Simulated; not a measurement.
# Be4FeGe: energy against volume

This session on Be4FeGe sets out to follow energy and moments against volume.

Computed with an electronic-structure code (DFT PBEsol, scalar-relativistic, plane waves, PAW, unless a step's input says otherwise).

## Step 1: The starting structure

It takes space group F-43m (No. 216, cubic). Conventional cell: a = 5.975 Å, b = 5.975 Å, c = 5.975 Å, α = 90.00°, β = 90.00°, γ = 90.00°. Be (site symmetry 3m) has 6 Be at 2.09 to 2.13 Å as nearest neighbours. Fe (site symmetry -43m) has 12 Be at 2.48 Å and 4 Ge at 2.59 Å as nearest neighbours. Ge (site symmetry -43m) is surrounded by 12 Be at 2.48 Å and 4 Fe at 2.59 Å.

Coordinates:

```
Be Fe Ge
1.0
     0.00000    2.98773    2.98773
     2.98773    0.00000    2.98773
     2.98773    2.98773    0.00000
Be Fe Ge
4 1 1
Direct
  0.37615 0.37615 0.37615
  0.87155 0.37615 0.37615
  0.37615 0.37615 0.87155
  0.37615 0.87155 0.37615
  0.75000 0.75000 0.75000
  0.00000 0.00000 0.00000
```

The structure comes from the Materials Project (structure only); it is used as listed.

## Step 2: The base input

input.yaml reads:

```yaml
crystal:
  lattice:
    - [0.0, 2.987728, 2.987728]
    - [2.987728, 0.0, 2.987728]
    - [2.987728, 2.987728, 0.0]
  atoms:
    - { symbol: Be, position: [0.37615033, 0.37615033, 0.37615033] }
    - { symbol: Be, position: [0.871549, 0.37615033, 0.37615033] }
    - { symbol: Be, position: [0.37615033, 0.37615033, 0.871549] }
    - { symbol: Be, position: [0.37615033, 0.871549, 0.37615033] }
    - { symbol: Fe, position: [0.75, 0.75, 0.75] }
    - { symbol: Ge, position: [0.0, 0.0, 0.0] }
basis:
  ecutwfc: 420
kpoints:
  mp_grid: { grid: [10, 10, 10] }
hamiltonian:
  xc: pbesol
scf:
  occupations: { method: gaussian, width: 0.1 }
output:
  forces: true
  stress: true
  eigenvalues: true
  populations: true
  write_density: true
  write_potential: true
  elf: true
  volumetric_format: npy
```

Its results, from an earlier run: -1510.7410 eV/atom at zero smearing, pressure -3.77 GPa, largest force 0.005 eV/Å, no gap on the mesh, in 7 SCF cycles and 8.8 s.

## Step 3: V/V0 = 1.06, start: large parallel starting moments

input.yaml reads:

```yaml
crystal:
  lattice:
    - [0.0, 3.0463257787, 3.0463257787]
    - [3.0463257787, 0.0, 3.0463257787]
    - [3.0463257787, 3.0463257787, 0.0]
  atoms:
    - { symbol: Be, position: [0.3761503325, 0.3761503325, 0.3761503325] }
    - { symbol: Be, position: [0.8715490025, 0.3761503325, 0.3761503325] }
    - { symbol: Be, position: [0.3761503325, 0.3761503325, 0.8715490025] }
    - { symbol: Be, position: [0.3761503325, 0.8715490025, 0.3761503325] }
    - { symbol: Fe, position: [0.75, 0.75, 0.75], spin: 5.0 }
    - { symbol: Ge, position: [0.0, 0.0, 0.0] }
basis:
  ecutwfc: 420
kpoints:
  mp_grid: { grid: [10, 10, 10] }
hamiltonian:
  xc: pbesol
scf:
  occupations: { method: gaussian, width: 0.1 }
  lower_state_search: "off"
output:
  forces: true
  stress: true
  eigenvalues: true
  populations: true
magnetization:
  spin_polarized: true
```

Launch:

```bash
dft run input.yaml --threads 1 --pin off --max-ram 2560MiB --backend cpu --events-out ev --progress --plain --runs-dir out
```

Standard output, shortened:

```text
Warning: RAYON_NUM_THREADS=1 ignored (pool sized by the plan → 1); use --threads N
[...]
Pseudopotentials: kind: paw
Pseudopotential: Be, paw, valence charge 2, recommended cutoff 420 eV (normal), Be.paw
Pseudopotential: Fe, paw, valence charge 16, recommended cutoff 420 eV (normal), Fe.paw
Pseudopotential: Ge, paw, valence charge 14, recommended cutoff 420 eV (normal), Ge.paw
Functional definition: PBEsol
[...]
Crystal: 6 atoms, lattice volume = 56.540 Å³
Basis set: ecut = 420 eV, 1067 PW (Γ), exchange–correlation on 60×60×60 points (8 copies of the dense FFT grid, shifted against one another)
Bands: 28, of which v1, the nominal top of the filled ones, is band 19 counted from 1 (18 counted from 0)
Symmetry: 24 space group operations
Space group: F-43m (ITA 216), of the structure as read, at distance tolerance 3.8e-5 Å
Magnetic group: BNS 216.74 (UNI 1576), of the structure as read, at distance tolerance 3.8e-5 Å
k-points: 47 of 1000 (time reversal used)
[...]
Starting moments: Σ|m| = 5 μB on 1 of 6 sites
[...]
SCF iter   1: F=—  HF=-9062.674323 eV  |F-HF|=—  |Δ(HF+E_count)|=         —  Δρ=1.31e-1 (↑1.31e-1 ↓8.96e-2)  dr2=2.97e0  dr2_m=6.10e0  M=2.033 μB ∫|m|=3.213 μB  β_m=0.30  ethr=3.10e-3  ⟨swp⟩=6.6  Hψ=12366  notcnv=0
[...]
spin=Collinear: Kerker preconditioning applied to the charge; magnetization (m = ρ↑ − ρ↓) channel mixes plain (no charge-response kernel on spin).
[...]
spin-set hold released at iteration 11 (site moments contracting): the magnetisation degrees of freedom join the quasi-Newton model from the next iteration; the mixer history was flushed
[...]
WARN: the starting moments were not kept: the SCF closed with an absolute magnetisation of 5.3e-6 μB, where they sum to 5 μB in size (1 site). That is at most 0.1 of that sum. Measured as dr2_m measures the in/out step, that magnetisation stands 1.8e-11 eV from none, at or under the [...]
SCF converged after 24 iterations
Magnetization: -0.0000 μB (19.0000 up, 19.0000 down)
Absolute magnetization: 0.0000 μB (∫|ρ↑−ρ↓|, with the PAW one-centre terms)
Spin contamination: 0.0000 ħ² per cell (⟨S²⟩ above its minimum at these occupations)
Per-site moments (μB) at R_I (Å): [(1.313947246021979e-7, 0.880379928412932), (1.313947246634376e-7, 0.880379928412932), (1.3139472466146386e-7, 0.880379928412932), (1.313947245929836e-7, 0.880379928412932), (-3.265809343509793e-6, 1.04106545567988), (3.3101246479518695e-7, 1.0428087972006435)]
Free energy (F): -9064.299671 eV
[...]
E sigma→0 (E₀):  -9064.296065 eV
Entropy (-TS):   -0.007212 eV (-1.202 meV/atom)
Fermi energy:    11.699462 eV
[...]
--- Forces (eV/Å), atoms counted from 1 ---
  atom   1  Be     0.00337991     0.00337991     0.00337991
  atom   2  Be     0.00337991    -0.00337991    -0.00337991
  atom   3  Be    -0.00337991    -0.00337991     0.00337991
  atom   4  Be    -0.00337991     0.00337991    -0.00337991
  atom   5  Fe    -0.00000000     0.00000000    -0.00000000
  atom   6  Ge    -0.00000000     0.00000000     0.00000000
[...]
--- Stress (GPa, compression-positive) ---
      -10.780236       0.000000      -0.000000
        0.000000     -10.780236       0.000000
       -0.000000       0.000000     -10.780236
  P = ⅓ Tr σ = -10.7802 GPa (-107.802 kbar)
--- Band table (eV; the first three rows and the last of 94) ---
[...]
--- Löwdin populations: 6 sites ---
  site symbol       q [e]    m [muB]
     0     Be      0.9671     0.0000
     1     Be      0.9671     0.0000
     2     Be      0.9671     0.0000
     3     Be      0.9671     0.0000
     4     Fe     16.2662    -0.0000
     5     Ge     15.2229     0.0000
  spilling = 0.069538 (of n_electrons = 38.000000)
```

It took 34 s on 1 thread of Arm Neoverse V2, shared host; peak memory 0.43 GiB.

Result: -1510.7160 eV/atom at zero smearing, pressure -10.78 GPa, largest force 0.006 eV/Å and no gap on the mesh. The moments have vanished. The log warns that the starting moments were lost.

## Step 4: V/V0 = 1.12, start: large parallel starting moments

input.yaml, as its differences from that of step 3:

```diff
@@ -2,5 +2,5 @@
   lattice:
-    - [0.0, 3.0463257787, 3.0463257787]
-    - [3.0463257787, 0.0, 3.0463257787]
-    - [3.0463257787, 3.0463257787, 0.0]
+    - [0.0, 3.1027520036, 3.1027520036]
+    - [3.1027520036, 0.0, 3.1027520036]
+    - [3.1027520036, 3.1027520036, 0.0]
   atoms:
```

Launch:

```bash
dft run input.yaml --threads 1 --pin off --max-ram 2560MiB --backend cpu --events-out ev --progress --plain --runs-dir out
```

Standard output, shortened:

```text
Warning: RAYON_NUM_THREADS=1 ignored (pool sized by the plan → 1); use --threads N
[...]
[... 5 set-up lines as earlier in the session ...]
[...]
Crystal: 6 atoms, lattice volume = 59.741 Å³
Basis set: ecut = 420 eV, 1211 PW (Γ), exchange–correlation on 60×60×60 points (8 copies of the dense FFT grid, shifted against one another)
Bands: 28, of which v1, the nominal top of the filled ones, is band 19 counted from 1 (18 counted from 0)
[... 1 set-up line as earlier in the session ...]
Space group: F-43m (ITA 216), of the structure as read, at distance tolerance 3.9e-5 Å
Magnetic group: BNS 216.74 (UNI 1576), of the structure as read, at distance tolerance 3.9e-5 Å
k-points: 47 of 1000 (time reversal used)
[...]
Starting moments: Σ|m| = 5 μB on 1 of 6 sites
[...]
WARN: the starting moments were not kept: the SCF closed with an absolute magnetisation of 4.4e-6 μB, where they sum to 5 μB in size (1 site). That is at most 0.1 of that sum. Measured as dr2_m measures the in/out step, that magnetisation stands 5.1e-12 eV from none, at or under the [...]
Free energy (F): -9064.028043 eV
[...]
E sigma→0 (E₀):  -9064.023049 eV
Entropy (-TS):   -0.009989 eV (-1.665 meV/atom)
Fermi energy:    10.926916 eV
[...]
--- Forces (eV/Å), atoms counted from 1 ---
  atom   1  Be     0.00938553     0.00938553     0.00938553
  atom   2  Be     0.00938553    -0.00938553    -0.00938553
  atom   3  Be    -0.00938553    -0.00938553     0.00938553
  atom   4  Be    -0.00938553     0.00938553    -0.00938553
  atom   5  Fe    -0.00000000     0.00000000    -0.00000000
  atom   6  Ge    -0.00000000     0.00000000    -0.00000000
[...]
--- Stress (GPa, compression-positive) ---
      -16.087134       0.000000      -0.000000
       -0.000000     -16.087134       0.000000
       -0.000000       0.000000     -16.087134
  P = ⅓ Tr σ = -16.0871 GPa (-160.871 kbar)
--- Band table (eV; the first three rows and the last of 94) ---
[...]
--- Löwdin populations: 6 sites ---
  site symbol       q [e]    m [muB]
     0     Be      0.9755    -0.0000
     1     Be      0.9755    -0.0000
     2     Be      0.9755    -0.0000
     3     Be      0.9755    -0.0000
     4     Fe     16.2342     0.0000
     5     Ge     15.2262    -0.0000
  spilling = 0.069412 (of n_electrons = 38.000000)
```

Wall time 34 s (1 thread of Arm Neoverse V2, shared host); peak memory 0.39 GiB.

Result: -1510.6705 eV/atom at zero smearing, pressure -16.09 GPa, largest force 0.016 eV/Å and no gap on the mesh. The moments have vanished. The log warns that the starting moments were lost.

## Step 5: V/V0 = 1.2, start: large parallel starting moments

input.yaml, as its differences from that of step 4:

```diff
@@ -2,5 +2,5 @@
   lattice:
-    - [0.0, 3.1027520036, 3.1027520036]
-    - [3.1027520036, 0.0, 3.1027520036]
-    - [3.1027520036, 3.1027520036, 0.0]
+    - [0.0, 3.1749347616, 3.1749347616]
+    - [3.1749347616, 0.0, 3.1749347616]
+    - [3.1749347616, 3.1749347616, 0.0]
   atoms:
```

Launch:

```bash
dft run input.yaml --threads 1 --pin off --max-ram 2560MiB --backend cpu --events-out ev --progress --plain --runs-dir out
```

Standard output, shortened:

```text
Warning: RAYON_NUM_THREADS=1 ignored (pool sized by the plan → 1); use --threads N
[...]
[... 5 set-up lines as earlier in the session ...]
[...]
Crystal: 6 atoms, lattice volume = 64.008 Å³
Basis set: ecut = 420 eV, 1243 PW (Γ), exchange–correlation on 64×64×64 points (8 copies of the dense FFT grid, shifted against one another)
Bands: 28, of which v1, the nominal top of the filled ones, is band 19 counted from 1 (18 counted from 0)
[... 1 set-up line as earlier in the session ...]
Space group: F-43m (ITA 216), of the structure as read, at distance tolerance 4.0e-5 Å
Magnetic group: BNS 216.74 (UNI 1576), of the structure as read, at distance tolerance 4.0e-5 Å
k-points: 47 of 1000 (time reversal used)
[...]
Starting moments: Σ|m| = 5 μB on 1 of 6 sites
[...]
WARN: the starting moments were not kept: the SCF closed with an absolute magnetisation of 2.4e-5 μB, where they sum to 5 μB in size (1 site). That is at most 0.1 of that sum. Measured as dr2_m measures the in/out step, that magnetisation stands 5.4e-10 eV from none, at or under the [...]
Free energy (F): -9063.532177 eV
[...]
E sigma→0 (E₀):  -9063.526567 eV
Entropy (-TS):   -0.011218 eV (-1.870 meV/atom)
Fermi energy:    10.007758 eV
[...]
--- Forces (eV/Å), atoms counted from 1 ---
  atom   1  Be     0.02140855     0.02140855     0.02140855
  atom   2  Be     0.02140855    -0.02140855    -0.02140855
  atom   3  Be    -0.02140855    -0.02140855     0.02140855
  atom   4  Be    -0.02140855     0.02140855    -0.02140855
  atom   5  Fe    -0.00000000     0.00000000    -0.00000000
  atom   6  Ge    -0.00000000     0.00000000     0.00000000
[...]
--- Stress (GPa, compression-positive) ---
      -20.896065       0.000000      -0.000000
        0.000000     -20.896065       0.000000
       -0.000000       0.000000     -20.896065
  P = ⅓ Tr σ = -20.8961 GPa (-208.961 kbar)
--- Band table (eV; the first three rows and the last of 94) ---
[...]
--- Löwdin populations: 6 sites ---
  site symbol       q [e]    m [muB]
     0     Be      0.9876     0.0000
     1     Be      0.9876     0.0000
     2     Be      0.9876     0.0000
     3     Be      0.9876     0.0000
     4     Fe     16.1975    -0.0000
     5     Ge     15.2303     0.0000
  spilling = 0.068997 (of n_electrons = 38.000000)
```

It took 43 s on 1 thread of Arm Neoverse V2, shared host; peak memory 0.41 GiB.

This run gives -1510.5878 eV/atom at zero smearing, pressure -20.90 GPa, largest force 0.037 eV/Å and no gap on the mesh. The moments have vanished. The log warns that the starting moments were lost.

## Step 6: V/V0 = 1.3, start: large parallel starting moments

input.yaml, as its differences from that of step 5:

```diff
@@ -2,5 +2,5 @@
   lattice:
-    - [0.0, 3.1749347616, 3.1749347616]
-    - [3.1749347616, 0.0, 3.1749347616]
-    - [3.1749347616, 3.1749347616, 0.0]
+    - [0.0, 3.2607850757, 3.2607850757]
+    - [3.2607850757, 0.0, 3.2607850757]
+    - [3.2607850757, 3.2607850757, 0.0]
   atoms:
```

Launch:

```bash
dft run input.yaml --threads 1 --pin off --max-ram 2560MiB --backend cpu --events-out ev --progress --plain --runs-dir out
```

Standard output, shortened:

```text
Warning: RAYON_NUM_THREADS=1 ignored (pool sized by the plan → 1); use --threads N
[...]
[... 5 set-up lines as earlier in the session ...]
[...]
Crystal: 6 atoms, lattice volume = 69.342 Å³
Basis set: ecut = 420 eV, 1363 PW (Γ), exchange–correlation on 64×64×64 points (8 copies of the dense FFT grid, shifted against one another)
Bands: 28, of which v1, the nominal top of the filled ones, is band 19 counted from 1 (18 counted from 0)
[... 1 set-up line as earlier in the session ...]
Space group: F-43m (ITA 216), of the structure as read, at distance tolerance 4.1e-5 Å
[...]
Entropy (-TS):   -0.013518 eV (-2.253 meV/atom)
Fermi energy:    9.028180 eV
[...]
--- Forces (eV/Å), atoms counted from 1 ---
  atom   1  Be     0.03650015     0.03650015     0.03650015
  atom   2  Be     0.03650015    -0.03650015    -0.03650015
  atom   3  Be    -0.03650015    -0.03650015     0.03650015
  atom   4  Be    -0.03650015     0.03650015    -0.03650015
  atom   5  Fe    -0.00000000     0.00000000     0.00000000
  atom   6  Ge    -0.00000000     0.00000000     0.00000000
[...]
--- Stress (GPa, compression-positive) ---
      -24.662400       0.000000      -0.000000
        0.000000     -24.662400       0.000000
       -0.000000       0.000000     -24.662400
  P = ⅓ Tr σ = -24.6624 GPa (-246.624 kbar)
--- Band table (eV; the first three rows and the last of 94) ---
[...]
--- Löwdin populations: 6 sites ---
  site symbol       q [e]    m [muB]
     0     Be      1.0018     0.0040
     1     Be      1.0018     0.0040
     2     Be      1.0018     0.0040
     3     Be      1.0018     0.0040
     4     Fe     16.1550    -0.2009
     5     Ge     15.2284     0.0104
  spilling = 0.068668 (of n_electrons = 38.000000)
```

It took 65 s on 1 thread of Arm Neoverse V2, shared host; peak memory 0.41 GiB.

Result: -1510.4600 eV/atom at zero smearing, pressure -24.66 GPa, largest force 0.063 eV/Å and no gap on the mesh. Site moments in spheres: Fe -0.20 μB; cell moment -0.14 μB. The log warns that the starting moments were lost.

## Step 7: What the volume changes

The cell is scaled evenly at fixed fractional positions; V0 is the volume of the base cell. Start: large parallel starting moments. Site moments are spin moments in atom-centred spheres that scale with the neighbour distance.

| V/V0 | energy above the lowest (meV/atom) | pressure (GPa) | cell moment (μB) | site moments (μB) |
| --- | --- | --- | --- | --- |
| 1.06 | 0.00 | -10.8 | 0.00 | none over 0.05 |
| 1.12 | 45.5 | -16.1 | 0.00 | none over 0.05 |
| 1.20 | 128 | -20.9 | 0.00 | none over 0.05 |
| 1.30 | 256 | -24.7 | -0.14 | Fe -0.20 |

## Step 8: Outcome

```
                                             quantity        value
lowest point, start “large parallel starting moments”  V/V0 = 1.06
```

**Reading.** For the start “large parallel starting moments” the lowest point lies at V/V0 = 1.06, the smallest volume tried; all points are expanded cells, and the minimum lies below them. The moments vanish at V/V0 = 1.20 and below and stand from 1.30 up, reaching 0.20 μB: expansion narrows the bands and favours magnetism.
